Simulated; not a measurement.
# Molecular dynamics of LiMnSbO₄

Input file:

```yaml
accuracy: low
crystal:
  lattice:
    - [6.305415, 0.0, 0.0]
    - [0.0, 6.334545, 0.0]
    - [0.0, 0.0, 9.136875]
  atoms:
    - { symbol: Li, position: [0.48249423, 0.24349398, 0.1584298] }
    - { symbol: Li, position: [0.01851798, 0.83510934, 0.59274882] }
    - { symbol: Li, position: [0.55649706, 0.69177598, 0.9009631] }
    - { symbol: Li, position: [0.00612233, 0.29085389, 0.41600174] }
    - { symbol: Mn, position: [-0.03424945, 0.01659834, 0.00525824], spin: 3.5 }
    - { symbol: Mn, position: [0.50817263, 0.0345572, 0.47365255], spin: 3.5 }
    - { symbol: Mn, position: [0.45048346, 0.53206665, 0.52140327], spin: 3.5 }
    - { symbol: Mn, position: [0.01207848, 0.48267594, -0.00263135], spin: 3.5 }
    - { symbol: Sb, position: [0.76621747, 0.72921662, 0.26875042] }
    - { symbol: Sb, position: [0.24456004, 0.22346262, 0.74710378] }
    - { symbol: Sb, position: [0.26687079, 0.75613371, 0.22024915] }
    - { symbol: Sb, position: [0.74414293, 0.2453949, 0.75152959] }
    - { symbol: O, position: [0.51879112, 0.49267876, 0.25855115] }
    - { symbol: O, position: [-0.03862174, 0.02200732, 0.75460909] }
    - { symbol: O, position: [0.53792673, 0.96618947, 0.23825216] }
    - { symbol: O, position: [-0.00075995, 0.45594959, 0.76927943] }
    - { symbol: O, position: [0.50097666, 0.04094025, 0.72884115] }
    - { symbol: O, position: [0.01559072, 0.54359976, 0.26758904] }
    - { symbol: O, position: [0.46390643, 0.46229802, 0.7356034] }
    - { symbol: O, position: [-0.01102006, 0.97490142, 0.24770817] }
    - { symbol: O, position: [0.7198771, 0.7712854, 0.49621832] }
    - { symbol: O, position: [0.20281563, 0.24630489, 1.00744841] }
    - { symbol: O, position: [0.2840554, 0.80399848, 0.4489286] }
    - { symbol: O, position: [0.76030135, 0.253605, 0.97916808] }
    - { symbol: O, position: [0.24803233, 0.3011783, 0.5288313] }
    - { symbol: O, position: [0.77640958, 0.72231474, 0.05852064] }
    - { symbol: O, position: [0.72093386, 0.28570039, 0.54331595] }
    - { symbol: O, position: [0.21683455, 0.74450671, 0.00460933] }
magnetization:
  spin_polarized: true
basis:
  ecutwfc: 420.0
kpoints:
  mp_grid: { grid: [2, 2, 1] }
hamiltonian:
  xc: pbe
scf:
  occupations: { method: fermi_dirac, width: 0.05 }
  lower_state_search: "off"
md:
  timestep: 1.5
  n_steps: 100
  ensemble: nve
  temperature: 2400.0
  initial_velocities: maxwell_boltzmann
  seed: 869816
```

Launched with:

```bash
$ dft run input.yaml --threads 2 --pin off --max-ram 5120MiB --backend cpu --events-out ev --progress --plain --runs-dir out
```

It goes on from the last frame of an earlier run, with new velocities.

Output, in part (step lines):

```
md step     0: t =     0.00 fs  T =  2400.0 K  F+E_penalty+E_count = -51430.87577749 eV  E_kin = 8.376048 eV  conserved = -51422.49972956 eV  (27 SCF iters)
md step     1: t =     1.50 fs  T =  2441.1 K  F+E_penalty+E_count = -51431.01837303 eV  E_kin = 8.519643 eV  conserved = -51422.49873044 eV  (19 SCF iters)
md step     2: t =     3.00 fs  T =  2452.6 K  F+E_penalty+E_count = -51431.05719904 eV  E_kin = 8.559793 eV  conserved = -51422.49740625 eV  (19 SCF iters)
md step     3: t =     4.50 fs  T =  2439.0 K  F+E_penalty+E_count = -51431.00812246 eV  E_kin = 8.512118 eV  conserved = -51422.49600471 eV  (18 SCF iters)
md step     4: t =     6.00 fs  T =  2405.3 K  F+E_penalty+E_count = -51430.88923582 eV  E_kin = 8.394507 eV  conserved = -51422.49472857 eV  (18 SCF iters)
md step     5: t =     7.50 fs  T =  2356.4 K  F+E_penalty+E_count = -51430.71756392 eV  E_kin = 8.223842 eV  conserved = -51422.49372188 eV  (18 SCF iters)
md step     6: t =     9.00 fs  T =  2296.2 K  F+E_penalty+E_count = -51430.50672697 eV  E_kin = 8.013684 eV  conserved = -51422.49304265 eV  (17 SCF iters)
md step     7: t =    10.50 fs  T =  2227.3 K  F+E_penalty+E_count = -51430.26600999 eV  E_kin = 7.773377 eV  conserved = -51422.49263304 eV  (18 SCF iters)
[... lines left out ...]
```

The steps, from the saved trajectory:

```json
{"time (fs)": "0", "T (K)": "2400", "potential energy less start (eV)": "0.000", "conserved less start (meV/atom)": "0.00"}
{"time (fs)": "4.5", "T (K)": "2439", "potential energy less start (eV)": "-0.132", "conserved less start (meV/atom)": "0.13"}
{"time (fs)": "9", "T (K)": "2296", "potential energy less start (eV)": "0.369", "conserved less start (meV/atom)": "0.24"}
{"time (fs)": "13.5", "T (K)": "2070", "potential energy less start (eV)": "1.160", "conserved less start (meV/atom)": "0.27"}
{"time (fs)": "18", "T (K)": "1802", "potential energy less start (eV)": "2.097", "conserved less start (meV/atom)": "0.33"}
{"time (fs)": "22.5", "T (K)": "1561", "potential energy less start (eV)": "2.941", "conserved less start (meV/atom)": "0.43"}
{"time (fs)": "27", "T (K)": "1441", "potential energy less start (eV)": "3.357", "conserved less start (meV/atom)": "0.42"}
{"time (fs)": "31.5", "T (K)": "1432", "potential energy less start (eV)": "3.386", "conserved less start (meV/atom)": "0.29"}
{"time (fs)": "36", "T (K)": "1413", "potential energy less start (eV)": "3.452", "conserved less start (meV/atom)": "0.21"}
{"time (fs)": "40.5", "T (K)": "1315", "potential energy less start (eV)": "3.793", "conserved less start (meV/atom)": "0.29"}
{"time (fs)": "45", "T (K)": "1237", "potential energy less start (eV)": "4.073", "conserved less start (meV/atom)": "0.46"}
{"time (fs)": "49.5", "T (K)": "1341", "potential energy less start (eV)": "3.707", "conserved less start (meV/atom)": "0.40"}
{"time (fs)": "54", "T (K)": "1566", "potential energy less start (eV)": "2.917", "conserved less start (meV/atom)": "0.19"}
{"time (fs)": "58.5", "T (K)": "1699", "potential energy less start (eV)": "2.450", "conserved less start (meV/atom)": "0.10"}
{"time (fs)": "63", "T (K)": "1650", "potential energy less start (eV)": "2.624", "conserved less start (meV/atom)": "0.19"}
{"time (fs)": "67.5", "T (K)": "1534", "potential energy less start (eV)": "3.034", "conserved less start (meV/atom)": "0.41"}
{"time (fs)": "72", "T (K)": "1552", "potential energy less start (eV)": "2.969", "conserved less start (meV/atom)": "0.31"}
{"time (fs)": "76.5", "T (K)": "1643", "potential energy less start (eV)": "2.649", "conserved less start (meV/atom)": "0.20"}
{"time (fs)": "81", "T (K)": "1692", "potential energy less start (eV)": "2.479", "conserved less start (meV/atom)": "0.23"}
{"time (fs)": "85.5", "T (K)": "1708", "potential energy less start (eV)": "2.421", "conserved less start (meV/atom)": "0.21"}
{"time (fs)": "90", "T (K)": "1680", "potential energy less start (eV)": "2.515", "conserved less start (meV/atom)": "0.15"}
{"time (fs)": "94.5", "T (K)": "1571", "potential energy less start (eV)": "2.899", "conserved less start (meV/atom)": "0.21"}
{"time (fs)": "99", "T (K)": "1440", "potential energy less start (eV)": "3.359", "conserved less start (meV/atom)": "0.28"}
{"time (fs)": "103.5", "T (K)": "1356", "potential energy less start (eV)": "3.651", "conserved less start (meV/atom)": "0.27"}
{"time (fs)": "108", "T (K)": "1321", "potential energy less start (eV)": "3.773", "conserved less start (meV/atom)": "0.29"}
{"time (fs)": "112.5", "T (K)": "1348", "potential energy less start (eV)": "3.679", "conserved less start (meV/atom)": "0.33"}
{"time (fs)": "117", "T (K)": "1437", "potential energy less start (eV)": "3.368", "conserved less start (meV/atom)": "0.24"}
{"time (fs)": "121.5", "T (K)": "1488", "potential energy less start (eV)": "3.189", "conserved less start (meV/atom)": "0.24"}
{"time (fs)": "126", "T (K)": "1457", "potential energy less start (eV)": "3.299", "conserved less start (meV/atom)": "0.24"}
{"time (fs)": "130.5", "T (K)": "1362", "potential energy less start (eV)": "3.632", "conserved less start (meV/atom)": "0.33"}
{"time (fs)": "135", "T (K)": "1300", "potential energy less start (eV)": "3.849", "conserved less start (meV/atom)": "0.42"}
{"time (fs)": "139.5", "T (K)": "1365", "potential energy less start (eV)": "3.622", "conserved less start (meV/atom)": "0.38"}
{"time (fs)": "144", "T (K)": "1522", "potential energy less start (eV)": "3.070", "conserved less start (meV/atom)": "0.22"}
{"time (fs)": "148.5", "T (K)": "1617", "potential energy less start (eV)": "2.736", "conserved less start (meV/atom)": "0.13"}
```

All steps were run. The conserved energy stayed within 0.49 meV per atom of its start (net change 0.15 meV per atom), so the integration is sound. A run of 0.15 ps of so small a system gives no equilibrium averages. No Hubbard correction was used and the magnetic state wasn't searched. Limits of this set-up: coarse k mesh, low accuracy level.

Mean squared displacements from the first frame to the last, about the centre of mass: Li 0.44 Å², Mn 0.39 Å², Sb 0.06 Å², O 0.26 Å².

Last frame:

```xyz
28
Lattice="6.3054 0.0000 0.0000 0.0000 6.3345 0.0000 0.0000 0.0000 9.1369" Properties=species:S:1:pos:R:3
Li 3.012 1.059 0.635
Li -0.382 5.383 5.638
Li 3.571 4.133 8.695
Li -0.159 2.199 3.489
Mn 0.188 -0.563 -0.188
Mn 3.205 0.692 4.352
Mn 2.585 3.925 5.118
Mn -0.087 2.698 0.154
Sb 4.746 4.652 2.393
Sb 1.636 1.655 6.971
Sb 1.531 4.691 2.187
Sb 4.759 1.488 6.601
O 2.916 3.402 2.442
O -0.255 -0.026 7.030
O 2.977 6.205 2.546
O -0.127 2.665 7.239
O 3.339 0.245 6.225
O 0.526 2.842 1.865
O 3.335 3.010 7.188
O -0.029 6.120 1.974
O 4.321 5.282 4.418
O 1.167 1.329 9.026
O 1.186 4.936 4.215
O 4.705 1.471 8.816
O 1.935 2.124 4.599
O 5.356 4.302 0.324
O 5.018 1.807 4.827
O 1.857 4.828 0.140
```

Run time: 40 min on 2 threads of Arm Neoverse V1, with other jobs on the host, peak memory 1.2 GiB.
